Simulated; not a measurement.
**Tl: how much relativity matters**

Aim: hold the cell of Tl and change the physics step by step: no relativity; spin-orbit coupling on; point nuclei; inner shells corrected to Dirac's equation.

Program: an electronic-structure code. Level of theory: DFT, at the level named in each step. These are calculated values, not measurements.

## Step 1: The system as given

It takes space group Im-3m (No. 229, cubic). The conventional cell has a = 3.882 Å, b = 3.882 Å, c = 3.882 Å, α = 90.00°, β = 90.00°, γ = 90.00°. Tl (site symmetry m-3m) is surrounded by 8 Tl at 3.36 Å.

Structure file:

```
Tl
1.0
    -1.94100    1.94100    1.94100
     1.94100   -1.94100    1.94100
     1.94100    1.94100   -1.94100
Tl
1
Direct
  0.00000 0.00000 0.00000
```

The geometry is a database entry used as it stands. It may stem from high pressure or temperature, or be incomplete, so it serves as a test cell.

## Step 2: No relativity, LAPW

input.yaml

```yaml
crystal:
  lattice:
    - [-1.941, 1.941, 1.941]
    - [1.941, -1.941, 1.941]
    - [1.941, 1.941, -1.941]
  atoms:
    - { symbol: Tl, position: [0.0, 0.0, 0.0] }
kpoints:
  mp_grid: { grid: [13, 13, 13] }
  band_path:
    path:
      - [0.0, 0.0, 0.0]
      - [0.5, -0.5, 0.5]
      - [0.0, 0.0, 0.5]
      - [0.0, 0.0, 0.0]
      - [0.25, 0.25, 0.25]
      - [0.5, -0.5, 0.5]
      - [0.25, 0.25, 0.25]
      - [0.0, 0.0, 0.5]
    npoints: 5
scf:
  occupations: { method: fermi_dirac, width: 0.05 }
hamiltonian:
  xc: pbe
  pseudopotentials:
    kind: all_electron
    lapw: { basis_error: 0.0005 }
    relativity: none
output:
  forces: true
  stress: true
  eigenvalues: true
```

The program printed (excerpt; [...] marks lines left out):

```text
LAPW: plane waves up to 6.990 Å⁻¹, error target 5.0e-4 eV per atom; Tl in spheres of 1.681 Å, 35 of its electrons in bands, Dirac shells []
[...]
Pseudopotentials: kind: all_electron
Pseudopotential: Tl, LAPW, valence charge 35, Schrödinger's equation, point nucleus
Functional definition: PBE
[...]
Crystal: 1 atoms, lattice volume = 29.251 Å³
Basis set: ecut = 186.1629242477258 eV, 177 PW (Γ), exchange–correlation at level 2
Bands: 22, of which v1, the nominal top of the filled ones, is band 18 counted from 1 (17 counted from 0)
Symmetry: 48 space group operations
Space group: Im-3m (ITA 229), of the structure as read, at distance tolerance 3.1e-5 Å
k-points: 84 of 2197
[...]
SCF iter   1: F=—  HF=-516081.549587 eV  |F-HF|=—  |Δ(HF+E_count)|=         —  Δρ=6.04e-3  dr2=8.46e-3  ethr=2.40e-5  ⟨swp⟩=3.6  Hψ=12222  notcnv=0
[...]
SCF iter   6: F=-516081.520030 eV  HF=-516081.520030 eV  |F-HF|=8.73e-10  |Δ(HF+E_count)|=   6.63e-7  Δρ=9.94e-7  dr2=1.76e-10  ethr=7.55e-10  ⟨swp⟩=3.0  Hψ=5560  notcnv=0
[...]
NSCF: frozen V_eff on 36 k-points
SCF converged after 6 iterations
Free energy (F): -516081.520030 eV
[...]
E sigma→0 (E₀):  -516081.518045 eV
Entropy (-TS):   -0.003969 eV (-3.969 meV/atom)
Fermi energy:    16.492700 eV
[...]
--- Forces (eV/Å), atoms counted from 1 ---
  atom   1  Tl     0.00000000     0.00000000     0.00000000
[...]
--- Stress (GPa, compression-positive) ---
        4.738586      -0.000000       0.000000
       -0.000000       4.738586      -0.000000
        0.000000      -0.000000       4.738586
  P = ⅓ Tr σ = 4.7386 GPa (47.386 kbar)
--- Band table (eV; the first three rows and the last of 84) ---
  k-point 0: bands = ["-110.7171", "-110.7168", "-110.7168", "-110.7168", "-110.7166", "-110.7166", "-110.7166", "-83.1802", "-50.1565", "-50.1565", "-50.1565", "1.9474", "1.9474", "1.9474", "2.3007", "2.3007", "7.4440", "27.2788", "27.2788", "27.2788", "27.4917", "27.4917"]
[...]
```

Wall time 10 s (1 thread, shared host).

Read from it: pressure 4.74 GPa; no gap.

## Step 3: Spin-orbit coupling on, LAPW

input.yaml: that of step 2 with these lines changed.

```diff
@@ -24,6 +24,3 @@
   xc: pbe
-  pseudopotentials:
-    kind: all_electron
-    lapw: { basis_error: 0.0005 }
-    relativity: none
+  pseudopotentials: { kind: all_electron, lapw: { basis_error: 0.0005 } }
 output:
@@ -32 +29,4 @@
   eigenvalues: true
+magnetization:
+  noncollinear: true
+  spin_orbit: true
```

The program printed:

```text
LAPW: plane waves up to 6.994 Å⁻¹, error target 5.0e-4 eV per atom; Dirac's equation on spinors; Tl in spheres of 1.681 Å, 35 of its electrons in bands
Engine: dft
[... 1 set-up line as earlier in the session ...]
Pseudopotential: Tl, LAPW, valence charge 35, Dirac's equation, gaussian nucleus
[... 1 set-up line as earlier in the session ...]
  parameter kappa = 0.804
  parameter beta = 0.06672455060314922
  exchange = pbe_x(kappa = kappa, mu = beta*pi^2/3)
  correlation = pbe_c(beta = beta)
non-collinear run that drives no moment, with spin-orbit: no starting moment large enough to seed its density (crystal.atoms[].spin), no starting occupations that ask for one, no magnetisation constraint and no magnetic field, so the semilocal B_xc is pinned to zero
Crystal: 1 atoms, lattice volume = 29.251 Å³
Basis set: ecut = 186.38110312418797 eV, 177 PW (Γ), exchange–correlation at level 2
Bands: 44, of which v1, the nominal top of the filled ones, is band 35 counted from 1 (34 counted from 0)
Symmetry: 48 space group operations + 48 with time reversal
Magnetic group: BNS 229.141 (UNI 1643), of the structure as read, at distance tolerance 3.1e-5 Å
k-points: 84 of 2197
Non-local potential: Tl, projectors of the file, none
Initial density: superposition of atomic densities (chi_scale 0.1, normalization cell)
Initial wavefunctions: plane waves of lowest kinetic energy (no species holds an atomic orbital)
Functional: x = pbe(κ = 0.804, μ = 0.2195149727645171), c = pbe(β = 0.06672455060314922)
iter 1 solved again at ethr=8.36e-6 eV; its pass at ethr=1.00e-1 eV (dr2=2.93e-3 eV) is discarded
SCF iter   1: F=—  HF=-551945.796489 eV  |F-HF|=—  |Δ(HF+E_count)|=         —  Δρ=3.69e-3  dr2=2.96e-3  dr2_m=0.00e0 (ungated)  ethr=8.36e-6  |M|=0.00e0 ∫|m|=0.00e0 μB  β_m=0.30  ⟨swp⟩=3.9  Hψ=24792  notcnv=0
preconditioner: auto → Kerker (q_TF=auto, 2.811 Å⁻¹)  [metal: Δε(μ)=0.034 eV  Ē_g=17.239 eV  σ=0.050 eV  W_gap=0.17  n_scr=12 (ndim 8)  ℏωp=24.8 eV  f_vac=0.037  D(μ)=0.69/eV (n_scr^D=0)]
spin=Noncollinear: Kerker preconditioning applied to the charge; magnetization (m_x, m_y, m_z) channels mix plain (no charge-response kernel on spin).
SCF iter   2: F=—  HF=-551945.777226 eV  |F-HF|=—  |Δ(HF+E_count)|=   1.93e-2  Δρ=2.54e-3  dr2=1.51e-3  dr2_m=0.00e0 (ungated)  ethr=8.36e-6  |M|=0.00e0 ∫|m|=0.00e0 μB  β_m=0.40  ⟨swp⟩=2.0  Hψ=10761  notcnv=0
SCF iter   3: F=—  HF=-551945.773195 eV  |F-HF|=—  |Δ(HF+E_count)|=   4.03e-3  Δρ=1.42e-3  dr2=5.74e-4  dr2_m=0.00e0 (ungated)  ethr=4.32e-6  |M|=0.00e0 ∫|m|=0.00e0 μB  β_m=0.53  ⟨swp⟩=2.0  Hψ=10763  notcnv=0
SCF iter   4: F=—  HF=-551945.773077 eV  |F-HF|=—  |Δ(HF+E_count)|=   1.18e-4  Δρ=7.24e-4  dr2=1.94e-4  dr2_m=0.00e0 (ungated)  ethr=1.64e-6  |M|=0.00e0 ∫|m|=0.00e0 μB  β_m=0.68  ⟨swp⟩=2.0  Hψ=10758  notcnv=0
SCF iter   5: F=—  HF=-551945.773161 eV  |F-HF|=—  |Δ(HF+E_count)|=   8.39e-5  Δρ=3.45e-4  dr2=5.40e-5  dr2_m=0.00e0 (ungated)  ethr=5.55e-7  |M|=0.00e0 ∫|m|=0.00e0 μB  β_m=0.84  ⟨swp⟩=2.0  Hψ=10763  notcnv=0
iter 6 solved again at ethr=4.84e-9 eV; its pass at ethr=1.54e-7 eV (dr2=1.69e-6 eV) is discarded
SCF iter   6: F=—  HF=-551945.773185 eV  |F-HF|=—  |Δ(HF+E_count)|=   2.39e-5  Δρ=7.77e-5  dr2=1.69e-6  dr2_m=0.00e0 (ungated)  ethr=4.84e-9  |M|=0.00e0 ∫|m|=0.00e0 μB  β_m=0.92  ⟨swp⟩=2.0  Hψ=18402  notcnv=0
SCF iter   7: F=—  HF=-551945.773186 eV  |F-HF|=—  |Δ(HF+E_count)|=   8.59e-7  Δρ=2.09e-5  dr2=1.06e-7  dr2_m=0.00e0 (ungated)  ethr=4.84e-9  |M|=0.00e0 ∫|m|=0.00e0 μB  β_m=0.96  ⟨swp⟩=2.8  Hψ=10898  notcnv=0
SCF iter   8: F=-551945.773186 eV  HF=-551945.773186 eV  |F-HF|=5.47e-9  |Δ(HF+E_count)|=   1.46e-7  Δρ=4.04e-6  dr2=3.83e-9  dr2_m=0.00e0 (ungated)  ethr=3.03e-10  |M|=0.00e0 ∫|m|=0.00e0 μB  ⟨swp⟩=3.0  Hψ=11016  notcnv=0
SCF 1 converged in 8 iterations: F = -551945.773186 eV  dr2 = 3.83e-9
NSCF: frozen V_eff on 36 k-points
SCF converged after 8 iterations
Magnetization: |M| = 0.0000 μB,  M = (+0.0000, +0.0000, +0.0000) μB
Absolute magnetization: 0.0000 μB (∫|m|)
  site 0: m = (+0.0000, +0.0000, +0.0000) μB, |m| = 0.0000 μB  (R = 1.68 Å)
Free energy (F): -551945.773186 eV
Harris-Foulkes:  -551945.773186 eV  (|F-HF|=5.47e-9)
Internal energy: -551945.767871 eV  (E = F + TS)
E sigma→0 (E₀):  -551945.770528 eV
Entropy (-TS):   -0.005315 eV (-5.315 meV/atom)
Fermi energy:    15.002341 eV
--- Per-component energies (eV) ---
  E_band       = -1819.307503
  E_kinetic    = 639008.577563
  E_xc         = -10393.462228
  E_electrostatic = -1180560.883205  (all electrons and nuclei)
  E_smearing   = -0.005315  (= −TS)
  E_closure    = 0.000000  (closes the sum)
  E_atoms      = -551943.457813  (free atoms, spherical and without spin; not in F)
  Σ components = -551945.773186   (vs F -551945.773186, Δ=0.00e0)
  Basis errors (estimates in eV, not in F): energy 1.3e-4 per atom: plane waves 1.3e-4 (6.3e-5 summed), levels above the bands 5.6e-109, relativity 9.6e-8, radial functions 1.9e-6, core shells 1.1e-8; eigenvalues (radial functions only) 6.2e-5; not estimated: angular momenta, meshes, grids; target (lapw.basis_error) 5.0e-4; muffin-tin radii Tl 1.681 Å
--- Forces (eV/Å), atoms counted from 1 ---
  atom   1  Tl    -0.00000000    -0.00000000    -0.00000000
  max |Σ_I F_I| component: 2.15e-25 eV/Å
--- Stress (GPa, compression-positive) ---
        1.733468       0.000000       0.000000
        0.000000       1.733468       0.000000
        0.000000       0.000000       1.733468
  P = ⅓ Tr σ = 1.7335 GPa (17.335 kbar)
--- Band table (eV; the first three rows and the last of 84) ---
  k-point 0: bands = ["-111.1724", "-111.1724", "-96.8756", "-96.8756", "-96.8755", "-96.8755", "-96.8755", "-96.8755", "-92.2769", "-92.2769", "-92.2768", "-92.2768", "-92.2768", "-92.2768", "-92.2767", "-92.2767", "-71.5068", "-71.5068", "-51.2917", "-51.2917", "-51.2917", "-51.2917", "2.4315", "2.4315", "2.4315", "2.4315", "4.4370", "4.4370", "4.7241", "4.7241", "4.7241", "4.7241", "5.3367", "5.3367", "23.3332", "23.3332", "26.7654", "26.7654", "26.7654", "26.7654", "27.4901", "27.4901", "27.4928", "27.4928"]
  k-point 1: bands = ["-111.1724", "-111.1724", "-96.8756", "-96.8756", "-96.8755", "-96.8755", "-96.8755", "-96.8755", "-92.2769", "-92.2769", "-92.2768", "-92.2768", "-92.2768", "-92.2768", "-92.2767", "-92.2767", "-71.5068", "-71.5068", "-51.2922", "-51.2922", "-51.2918", "-51.2918", "2.4327", "2.4327", "2.4410", "2.4410", "4.4489", "4.4489", "4.7126", "4.7126", "4.7345", "4.7345", "5.4684", "5.4684", "22.8180", "22.8180", "25.5379", "25.5379", "26.2876", "26.2876", "27.0209", "27.0209", "27.3703", "27.3703"]
  k-point 2: bands = ["-111.1723", "-111.1723", "-96.8756", "-96.8756", "-96.8755", "-96.8755", "-96.8755", "-96.8755", "-92.2769", "-92.2769", "-92.2768", "-92.2768", "-92.2768", "-92.2768", "-92.2767", "-92.2767", "-71.5070", "-71.5070", "-51.2937", "-51.2937", "-51.2921", "-51.2921", "2.4351", "2.4351", "2.4640", "2.4640", "4.4791", "4.4791", "4.6780", "4.6780", "4.7656", "4.7656", "5.8741", "5.8741", "21.2142", "21.2142", "23.8613", "23.8613", "25.2581", "25.2581", "26.3770", "26.3770", "27.1027", "27.1027"]
  k-point 83: bands = ["-111.1720", "-111.1720", "-96.8756", "-96.8756", "-96.8755", "-96.8755", "-96.8755", "-96.8755", "-92.2769", "-92.2769", "-92.2768", "-92.2768", "-92.2768", "-92.2768", "-92.2767", "-92.2767", "-71.5090", "-71.5090", "-51.3017", "-51.3017", "-51.3017", "-51.3017", "2.4975", "2.4975", "2.5006", "2.5006", "4.6322", "4.6322", "4.6332", "4.6332", "5.1037", "5.1037", "13.2336", "13.2336", "15.5271", "15.5271", "17.1544", "17.1544", "17.2209", "17.2209", "21.7085", "21.7085", "22.0576", "22.0576"]
```

It took 2 min on 1 thread, shared host.

Result: pressure 1.73 GPa; no gap.

At the corners of the path (eV, zero at the Fermi level):

```
point  band 31  band 32  band 33  band 34  band 35  band 36  band 37
    Γ   -10.28   -10.28    -9.67    -9.67     8.33     8.33    11.76
    H    -9.88    -9.88    -1.46    -1.46     0.40     0.40     2.13
    N    -9.99    -9.99    -4.77    -4.77    -2.56    -2.56     5.55
    Γ   -10.28   -10.28    -9.67    -9.67     8.33     8.33    11.76
    P   -10.23   -10.23    -4.01    -4.01     0.13     0.13     1.28
    H    -9.88    -9.88    -1.46    -1.46     0.40     0.40     2.13
    P   -10.23   -10.23    -4.01    -4.01     0.13     0.13     1.28
    N    -9.99    -9.99    -4.77    -4.77    -2.56    -2.56     5.55
```

(Continued in part 2 of 2.)
